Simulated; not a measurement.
# CH7GaSSi: one molecule under many settings, part 2 of 2

Gaussian basis; the settings change from run to run. Earlier steps stand in the parts before.

### Step 6. SVWN5/STO-3G

This run has coordinates scaled by 1.05.

in.yaml

```yaml
crystal:
  periodic: [false, false, false]
  atoms:
    - {symbol: Si, position_ang: [-1.230345, 1.211820, 0.057553]}
    - {symbol: C, position_ang: [0.679438, 0.903730, 0.438529]}
    - {symbol: S, position_ang: [1.474334, -0.083786, -1.000072]}
    - {symbol: Ga, position_ang: [0.859879, -2.251269, -0.531967]}
    - {symbol: H, position_ang: [-1.377407, 1.974944, -1.293454]}
    - {symbol: H, position_ang: [-1.905495, 2.043821, 1.197917]}
    - {symbol: H, position_ang: [-1.946040, -0.172027, -0.054983]}
    - {symbol: H, position_ang: [1.246972, 1.898181, 0.505688]}
    - {symbol: H, position_ang: [0.826528, 0.357303, 1.434823]}
    - {symbol: H, position_ang: [1.311605, -3.374944, -1.632398]}
    - {symbol: H, position_ang: [0.060543, -2.507772, 0.878375]}
basis:
  gaussian: {orbitals: STO-3G}
hamiltonian: {xc: {name: SVWN5}}
output: {forces: true}
```

Run with:

```console
dft run in.yaml --threads 2 --pin off --events-out ev --progress --plain --max-ram 32768MiB --backend cpu
```

What it wrote (excerpt; [...] marks lines left out):

```text
Functional definition: SVWN5
  name "SVWN5"
  cite "Dirac, Proc. Camb. Phil. Soc. 26, 376 (1930) doi:10.1017/S0305004100016108"
  cite "Slater, Phys. Rev. 81, 385 (1951) doi:10.1103/PhysRev.81.385"
  cite "Vosko, Wilk & Nusair, Can. J. Phys. 58, 1200 (1980) doi:10.1139/p80-159"
[...]
541 factors; integrals over basis functions are off by at most 5.4e-5 eV
[...]
mean field -71232.48621351 eV, -2617.7455852330 hartree, gradient 1.7e-6 eV, S^2 0.000000; 20 other end points of the search recorded, 0 dependent functions left out
[...]
reference -71232.48623757 eV, -2617.7455861172 hartree; 37, 37 occupied and 11, 11 virtual orbitals, 541 factors
Total energy: -71232.48623757 eV, -2617.7455861172 hartree
Atom 0 at    -1.230345     1.211820     0.057553 Å, force    -0.569084    -0.008206     0.000838 eV/Å
Atom 1 at     0.679438     0.903730     0.438529 Å, force    -0.335266     0.095327    -0.068412 eV/Å
Atom 2 at     1.474334    -0.083786    -1.000072 Å, force    -1.457144    -2.844152     1.915083 eV/Å
Atom 3 at     0.859879    -2.251269    -0.531967 Å, force     0.143478     0.486690    -0.059626 eV/Å
Atom 4 at    -1.377407     1.974944    -1.293454 Å, force     0.253231    -1.069123     1.913185 eV/Å
Atom 5 at    -1.905495     2.043821     1.197917 Å, force     1.031143    -1.171079    -1.624340 eV/Å
Atom 6 at    -1.946040    -0.172027    -0.054983 Å, force     1.077027     1.957806     0.154161 eV/Å
Atom 7 at     1.246972     1.898181     0.505688 Å, force    -0.733019    -1.298451    -0.190274 eV/Å
Atom 8 at     0.826528     0.357303     1.434823 Å, force    -0.232484     0.614019    -1.382569 eV/Å
Atom 9 at     1.311605    -3.374944    -1.632398 Å, force    -0.928450     2.573114     2.345075 eV/Å
Atom 10 at     0.060543    -2.507772     0.878375 Å, force     1.750568     0.664055    -3.003119 eV/Å
Dipole moment:    -0.032562     0.438152     0.141719 e Å
```

Wall time 2.9 s (2 threads of AMD EPYC 7R13, shared host).

Largest force 3.726 eV/Å, dipole 2.22 D.

### Step 7. wPBEh/def2-TZVP

in.yaml

```yaml
crystal:
  periodic: [false, false, false]
  atoms:
    - {symbol: Si, position_ang: [-1.171758, 1.154114, 0.054812]}
    - {symbol: C, position_ang: [0.647084, 0.860695, 0.417647]}
    - {symbol: S, position_ang: [1.404127, -0.079796, -0.952450]}
    - {symbol: Ga, position_ang: [0.818932, -2.144065, -0.506636]}
    - {symbol: H, position_ang: [-1.311817, 1.880899, -1.231861]}
    - {symbol: H, position_ang: [-1.814757, 1.946496, 1.140873]}
    - {symbol: H, position_ang: [-1.853371, -0.163835, -0.052365]}
    - {symbol: H, position_ang: [1.187592, 1.807791, 0.481608]}
    - {symbol: H, position_ang: [0.787170, 0.340288, 1.366498]}
    - {symbol: H, position_ang: [1.249148, -3.214232, -1.554665]}
    - {symbol: H, position_ang: [0.057660, -2.388354, 0.836548]}
basis:
  gaussian: {orbitals: def2-TZVP}
hamiltonian: {xc: {name: wPBEh}}
output: {forces: true}
```

Launched as before.

What it wrote (excerpt; [...] marks lines left out):

```text
Functional definition: wPBEh
  name "wPBEh"
  cite "Heyd, Scuseria & Ernzerhof, J. Chem. Phys. 118, 8207 (2003) doi:10.1063/1.1564060"
  cite "Krukau, Vydrov, Izmaylov & Scuseria, J. Chem. Phys. 125, 224106 (2006) doi:10.1063/1.2404663"
  cite "Heyd & Scuseria, J. Chem. Phys. 120, 7274 (2004) doi:10.1063/1.1668634"
  cite "Ernzerhof & Perdew, J. Chem. Phys. 109, 3313 (1998) doi:10.1063/1.476928"
  cite "Perdew, Burke & Ernzerhof, Phys. Rev. Lett. 77, 3865 (1996) doi:10.1103/PhysRevLett.77.3865"
  parent pbe
[...]
1440 factors; their error is unknown
101 factors; integrals over basis functions are off by at most 4.6e-7 eV
[...]
mean field -72229.03558920 eV, -2654.3680993045 hartree, gradient 2.2e-5 eV, S^2 0.000000; 0 other end points of the search recorded, 0 dependent functions left out
[...]
Atom 1 at     0.647084     0.860695     0.417647 Å, force     0.004222     0.017196     0.019868 eV/Å
Atom 2 at     1.404127    -0.079796    -0.952450 Å, force     0.023911    -0.010349    -0.015232 eV/Å
Atom 3 at     0.818932    -2.144065    -0.506636 Å, force     0.005181    -0.025367    -0.005136 eV/Å
Atom 4 at    -1.311817     1.880899    -1.231861 Å, force    -0.002767    -0.000396     0.005997 eV/Å
Atom 5 at    -1.814757     1.946496     1.140873 Å, force    -0.000399    -0.000655    -0.004030 eV/Å
Atom 6 at    -1.853371    -0.163835    -0.052365 Å, force    -0.001480     0.009431     0.001071 eV/Å
Atom 7 at     1.187592     1.807791     0.481608 Å, force    -0.002877    -0.006727     0.001069 eV/Å
Atom 8 at     0.787170     0.340288     1.366498 Å, force     0.000386     0.007094    -0.008600 eV/Å
Atom 9 at     1.249148    -3.214232    -1.554665 Å, force    -0.000631     0.001662     0.004266 eV/Å
Atom 10 at     0.057660    -2.388354     0.836548 Å, force     0.003305    -0.007785    -0.002440 eV/Å
Dipole moment:    -0.032881    -0.005040     0.252779 e Å
```

It took 6 s on 2 threads of AMD EPYC 7R13, shared host; peak memory 0.67 GiB.

Largest force 0.033 eV/Å, dipole 1.22 D.

### Step 8. wB97M-V/def2-TZVPP

Set apart from the defaults: charge +1, multiplicity 2, atoms shaken by 0.03 Å, a point charge of -1.00 e beside it, relativity set to none, the search for lower states set to full.

in.yaml

```yaml
crystal:
  periodic: [false, false, false]
  atoms:
    - {symbol: Si, position_ang: [-1.119941, 1.120764, 0.050213]}
    - {symbol: C, position_ang: [0.659202, 0.889433, 0.415447]}
    - {symbol: S, position_ang: [1.451006, -0.110544, -0.927968]}
    - {symbol: Ga, position_ang: [0.819334, -2.091840, -0.485790]}
    - {symbol: H, position_ang: [-1.305834, 1.892322, -1.249887]}
    - {symbol: H, position_ang: [-1.818319, 1.951589, 1.123719]}
    - {symbol: H, position_ang: [-1.895793, -0.134983, -0.099582]}
    - {symbol: H, position_ang: [1.206815, 1.829687, 0.551459]}
    - {symbol: H, position_ang: [0.808196, 0.340834, 1.393799]}
    - {symbol: H, position_ang: [1.266277, -3.194819, -1.592988]}
    - {symbol: H, position_ang: [0.071690, -2.375715, 0.825046]}
basis:
  gaussian: {orbitals: def2-TZVPP, point_charges: [{charge: -1.00, position_ang: [6.038, 0.687, 0.853]}]}
total_charge: 1
magnetization: {spin_polarized: true, initial_magnetization: 1}
hamiltonian: {xc: {name: wB97M-V}, pseudopotentials: {relativity: none}}
scf: {lower_state_search: full}
```

Same command.

What it wrote (excerpt; [...] marks lines left out):

```text
Functional definition: wB97M-V
  name "wB97M-V"
  cite "Mardirossian & Head-Gordon, J. Chem. Phys. 144, 214110 (2016) doi:10.1063/1.4952647"
  cite "Becke, J. Chem. Phys. 107, 8554 (1997) doi:10.1063/1.475007"
  cite "Vydrov & Van Voorhis, J. Chem. Phys. 133, 244103 (2010) doi:10.1063/1.3521275"
  # Of w^i u^j: cxij and so on, Table III.
[...]
  gx(w, u) = 1 - cx + cx01*u + cx10*w
  gss(w, u) = css00 + css04*u^4 + css10*w + css20*w^2 + css43*w^4*u^3
  gos(w, u) = cos00 + cos10*w + (cos20 + cos21*u)*w^2 + (cos60 + cos61*u)*w^6
[...]
      + integral(e_c_pw_mod_opposite_spin*gos(b97_w_opposite, b97_u_opposite)) + vv10(b, c)
1578 factors; their error is unknown
363 factors; integrals over basis functions are off by at most 1.1e-5 eV
[...]
mean field -72231.73171734 eV, -2654.4671801860 hartree, gradient 3.3e-5 eV, S^2 0.753065; 7 other end points of the search recorded, 0 dependent functions left out
reference -72231.73177730 eV, -2654.4671823896 hartree; 37, 36 occupied and 224, 225 virtual orbitals, 1578 factors
Total energy: -72231.73177730 eV, -2654.4671823896 hartree
```

It took 2 min on 2 threads of AMD EPYC 7R13, shared host; peak memory 1.9 GiB.

⟨S²⟩ 0.753.

### Step 9. SPW92/pcseg-2

Set apart from the defaults: atoms shaken by 0.15 Å.

in.yaml

```yaml
crystal:
  periodic: [false, false, false]
  atoms:
    - {symbol: Si, position_ang: [-1.105572, 1.252907, 0.100140]}
    - {symbol: C, position_ang: [0.620399, 0.765923, 0.480430]}
    - {symbol: S, position_ang: [1.441892, -0.147832, -0.956506]}
    - {symbol: Ga, position_ang: [0.813387, -2.049259, -0.501401]}
    - {symbol: H, position_ang: [-1.269669, 1.920392, -1.214496]}
    - {symbol: H, position_ang: [-1.933381, 2.104675, 1.143129]}
    - {symbol: H, position_ang: [-1.755839, -0.054799, 0.170560]}
    - {symbol: H, position_ang: [0.975109, 1.701718, 0.402726]}
    - {symbol: H, position_ang: [0.803422, 0.728627, 1.463210]}
    - {symbol: H, position_ang: [1.256531, -3.014662, -1.550440]}
    - {symbol: H, position_ang: [0.034510, -2.484827, 0.648717]}
basis:
  gaussian: {orbitals: pcseg-2}
hamiltonian: {xc: {name: SPW92}}
```

Same command.

What it wrote:

```text
Functional definition: SPW92
  name "SPW92"
  cite "Dirac, Proc. Camb. Phil. Soc. 26, 376 (1930) doi:10.1017/S0305004100016108"
  cite "Slater, Phys. Rev. 81, 385 (1951) doi:10.1103/PhysRev.81.385"
  cite "Perdew & Wang, Phys. Rev. B 45, 13244 (1992) doi:10.1103/PhysRevB.45.13244"
  exchange = slater_x
  correlation = pw_c
1410 factors; their error is unknown
mean field evaluation 1: about -72069.5651 eV, gradient 7.4e1 eV
mean field evaluation 2: about -72018.3404 eV, gradient 1.3e2 eV
mean field evaluation 4: about -72081.2155 eV, gradient 1.1e1 eV
mean field evaluation 8: about -72081.5351 eV, gradient 1.4e-1 eV
mean field evaluation 16: about -72081.4832 eV, gradient 3.0e-4 eV
mean field -72081.48323290 eV, -2648.9456502251 hartree, gradient 7.6e-5 eV, S^2 0.000000; 0 other end points of the search recorded, 0 dependent functions left out
reference -72081.48329109 eV, -2648.9456523633 hartree; 37, 37 occupied and 202, 202 virtual orbitals, 1410 factors
Total energy: -72081.48329109 eV, -2648.9456523633 hartree
```

It took 1.9 s on 2 threads of AMD EPYC 7R13, shared host.

### Step 10. wB97M-V/6-31G*

This run has coordinates scaled by 1.12, a grid of angular degree 47, high accuracy.

in.yaml

```yaml
crystal:
  periodic: [false, false, false]
  atoms:
    - {symbol: Si, position_ang: [-1.312369, 1.292608, 0.061390]}
    - {symbol: C, position_ang: [0.724734, 0.963978, 0.467764]}
    - {symbol: S, position_ang: [1.572622, -0.089371, -1.066744]}
    - {symbol: Ga, position_ang: [0.917204, -2.401353, -0.567432]}
    - {symbol: H, position_ang: [-1.469235, 2.106607, -1.379684]}
    - {symbol: H, position_ang: [-2.032528, 2.180075, 1.277778]}
    - {symbol: H, position_ang: [-2.075776, -0.183495, -0.058649]}
    - {symbol: H, position_ang: [1.330103, 2.024726, 0.539401]}
    - {symbol: H, position_ang: [0.881630, 0.381123, 1.530478]}
    - {symbol: H, position_ang: [1.399045, -3.599940, -1.741225]}
    - {symbol: H, position_ang: [0.064579, -2.674957, 0.936934]}
basis:
  gaussian: {orbitals: "6-31G*", final_grid: {core_spheres: 20, valence_spheres: 16, degree: 47}}
hamiltonian: {xc: {name: wB97M-V}}
accuracy: high
```

The command is unchanged.

What it wrote (excerpt; [...] marks lines left out):

```text
Functional definition: wB97M-V
  name "wB97M-V"
  cite "Mardirossian & Head-Gordon, J. Chem. Phys. 144, 214110 (2016) doi:10.1063/1.4952647"
  cite "Becke, J. Chem. Phys. 107, 8554 (1997) doi:10.1063/1.475007"
  cite "Vydrov & Van Voorhis, J. Chem. Phys. 133, 244103 (2010) doi:10.1063/1.3521275"
  # Of w^i u^j: cxij and so on, Table III.
[...]
  gx(w, u) = 1 - cx + cx01*u + cx10*w
  gss(w, u) = css00 + css04*u^4 + css10*w + css20*w^2 + css43*w^4*u^3
  gos(w, u) = cos00 + cos10*w + (cos20 + cos21*u)*w^2 + (cos60 + cos61*u)*w^6
[...]
      + integral(e_c_pw_mod_opposite_spin*gos(b97_w_opposite, b97_u_opposite)) + vv10(b, c)
2222 factors; integrals over basis functions are off by at most 8.0e-9 eV
495 factors; integrals over basis functions are off by at most 1.9e-9 eV
[...]
mean field -72226.33209336 eV, -2654.2687476647 hartree, gradient 6.5e-8 eV, S^2 0.000000; 0 other end points of the search recorded, 0 dependent functions left out
reference -72226.33210007 eV, -2654.2687479113 hartree; 37, 37 occupied and 65, 65 virtual orbitals, 2222 factors
Total energy: -72226.33210007 eV, -2654.2687479113 hartree
```

Run time: 24 s. Hardware: 2 threads of AMD EPYC 7R13, shared host; peak memory 0.62 GiB.

### Step 11. All runs side by side

| level | charge | multiplicity | geometry | functions | energy (eV) | time |
| --- | --- | --- | --- | --- | --- | --- |
| HSE06/cc-pVTZ-DK | 0 | 1 | relaxed | 239 | -72792.185 | 7 s |
| LC-wPBE/cc-pVDZ | 0 | 1 | relaxed | 112 | -72228.438 | 2.6 s |
| wB97/def2-SVP | 0 | 1 | shaken | 117 | -72186.990 | 66 s |
| B97/cc-pVTZ | 0 | 1 | scaled | 239 | -72237.051 | 12 s |
| SVWN5/STO-3G | 0 | 1 | scaled | 48 | -71232.486 | 2.9 s |
| wPBEh/def2-TZVP | 0 | 1 | relaxed | 195 | -72229.036 | 6 s |
| wB97M-V/def2-TZVPP | 1 | 2 | shaken, point charge | 261 | -72231.732 | 2 min |
| SPW92/pcseg-2 | 0 | 1 | shaken | 239 | -72081.483 | 1.9 s |
| wB97M-V/6-31G* | 0 | 1 | scaled | 102 | -72226.332 | 24 s |

### Step 12. Summary of results

This closing draws on all 2 parts.

```
                                         quantity                      value
                                             runs                          9
                                         quickest       SPW92/pcseg-2, 1.9 s
                                          slowest  wB97M-V/def2-TZVPP, 2 min
spread of total energies, same state and geometry                   563.7 eV
                  dipole, same state and geometry             1.21 to 1.33 D
```

Run time spans a factor of 63, from SPW92/pcseg-2 to wB97M-V/def2-TZVPP. The jobs differ in tasks and options as well as level. Some of these runs are scalar-relativistic and others not, which shifts the totals of all-electron atoms past neon by eV; core potentials, where a basis has them, take the core out of the total altogether. At the PBE0-D4/def2-TZVP geometry and in the same state, runs without warnings or point charges leave forces up to 0.28 eV/Å (LC-wPBE/cc-pVDZ), against 254.0 eV/Å where the atoms were moved. At that geometry and state the dipole changes by 10 % between the lowest and highest value.
